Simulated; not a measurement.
# CHGe (quartet): trial inputs and their diagnosis

3 inputs are run for CHGe (quartet) as typed; the log has to tell whether the result can be used and what must change.

Method: the settings change from run to run; program: unnamed code, Gaussian basis.

21 further runs of the same task are left out: 9 that didn't finish, 12 set aside as unsound or not needed.

## 1. The geometry

The geometry is a PBE0/def2-TZVP stationary point (not a proven minimum). No spin-orbit coupling is included. The filled d shell of Ge may be among the frozen orbitals whatever the setting's name suggests; the logs give the count.

3 atoms, charge 0, spin multiplicity 4.

Atoms are counted from 1 here; the program's logs count them from 0.

Bond lengths: Ge1–C2 1.987 Å, C2–H3 1.097 Å. Angles: Ge1–C2–H3 132.1°.

Coordinates:

```xyz
3

Ge    0.00000    0.01404    0.31051
C     0.00000   -0.13690   -1.67100
H     0.00000    0.61977   -2.46582
```

## 2. Attempt 1

Contents of in.yaml:

```yaml
crystal:
  periodic: [false, false, false]
  atoms:
    - {symbol: Ge, position_ang: [0.000000, 0.014036, 0.310508]}
    - {symbol: C, position_ang: [0.000000, -0.136900, -1.670999]}
    - {symbol: H, position_ang: [0.000000, 0.619772, -2.465821]}
basis:
  gaussian: {orbitals: def2-SVP, fitting: {mean_field: def2-universal-jkfit}}
magnetization: {spin_polarized: false, initial_magnetization: 3}
hamiltonian: {xc: r2scan}
correlation: {method: fic_mrcisd_q, electrons: all, active_space: {window: {electrons: 5, orbitals: 5}}}
```

Command:

```
dft run in.yaml --threads 1 --pin off --events-out ev --progress --plain --max-ram 2393MiB
```

Log:

```text
Error: invalid value for `correlation.active_space`: it starts from restricted Hartree–Fock orbitals; set hamiltonian.xc: hf without magnetization.spin_polarized
```

It took 0.03 s on 1 thread of Arm Neoverse V2, shared host.

Diagnosis: The run was refused. An active space is asked on a functional's orbitals. Fix: start from Hartree-Fock.

## 3. Attempt 2

Contents of in.yaml:

```yaml
crystal:
  periodic: [false, false, false]
  atoms:
    - {symbol: Ge, position_ang: [0.000000, 0.026524, 0.586767]}
    - {symbol: C, position_ang: [0.000000, -0.258700, -3.157687]}
    - {symbol: H, position_ang: [0.000000, 1.171183, -4.659662]}
basis:
  gaussian: {orbitals: 6-31G}
magnetization: {spin_polarized: false, initial_magnetization: 3}
correlation: {active_space: {window: {electrons: 3, orbitals: 6}, fixed_orbitals: true}}
output: {forces: true}
```

The command is unchanged.

Log (excerpt; [...] marks lines left out):

```text
Functional definition: HF
  name "HF"
  cite "Fock, Z. Phys. 61, 126 (1930) doi:10.1007/BF01340294"
  parent pbe
[...]
412 factors; integrals over basis functions are off by at most 3.2e-4 eV
[...]
mean field -57500.74598094 eV, -2113.1134393942 hartree, gradient 1.4e-6 eV, S^2 3.750000; 17 other end points of the search recorded, 0 dependent functions left out
reference -57500.74598094 eV, -2113.1134393942 hartree; 21, 18 occupied and 19, 22 virtual orbitals, 412 factors
state -57500.74831085 eV, -2113.1135250166 hartree
[...]
Total energy: -57500.74831085 eV, -2113.1135250166 hartree
Atom 0 at     0.000000     0.026524     0.586767 Å, force     0.000000    -0.008104    -0.056813 eV/Å
Atom 1 at     0.000000    -0.258700    -3.157687 Å, force    -0.000000     2.663388    -2.722457 eV/Å
Atom 2 at     0.000000     1.171183    -4.659662 Å, force     0.000000    -2.655285     2.779271 eV/Å
Dipole moment:     0.000000    -0.094994     0.046143 e Å
```

It took 3.3 s on 1 thread of Arm Neoverse V2, shared host.

What is wrong: The run converged, which proves nothing about the input. The coordinates are scaled by the bohr-ångström factor. The shortest distance is 2.07 Å, against 1.10 Å in the geometry of step 1. Its energy belongs to another geometry. Cure: restore the coordinates in ångström.

## 4. Attempt 3

Contents of in.yaml:

```yaml
crystal:
  periodic: [false, false, false]
  atoms:
    - {symbol: Ge, position_ang: [0.000000, 0.014036, 0.310508]}
    - {symbol: C, position_ang: [0.000000, -0.136900, -1.670999]}
    - {symbol: H, position_ang: [0.000000, 0.619772, -2.465821]}
basis:
  gaussian: {orbitals: cc-pVDZ}
magnetization: {spin_polarized: false, initial_magnetization: 3}
hamiltonian: {xc: r2scan}
correlation: {active_space: {window: {electrons: 5, orbitals: 5}}}
scf: {lower_state_search: light}
```

Launched as before.

Log:

```text
Error: invalid value for `correlation.active_space`: it starts from restricted Hartree–Fock orbitals; set hamiltonian.xc: hf without magnetization.spin_polarized
```

Wall time 0.03 s (1 thread of Arm Neoverse V2, shared host).

**Diagnosis.** The run was refused. An active space is asked on a functional's orbitals. Cure: start from Hartree-Fock.

## 5. How the runs ended

```
attempt                   level      ended                                                   cause    time
      1  MRCISD+Q(5,5)/def2-SVP    refused     an active space is asked on a functional's orbitals  0.03 s
      2        CASCI(3,6)/6-31G  converged  the coordinates are scaled by the bohr-ångström factor   3.3 s
      3     CASSCF(5,5)/cc-pVDZ    refused     an active space is asked on a functional's orbitals  0.03 s
```

2 refused, 1 converged. The input that converges on a wrong geometry or spin is the dangerous one: no error points at it, so geometry and ⟨S²⟩ have to be checked.
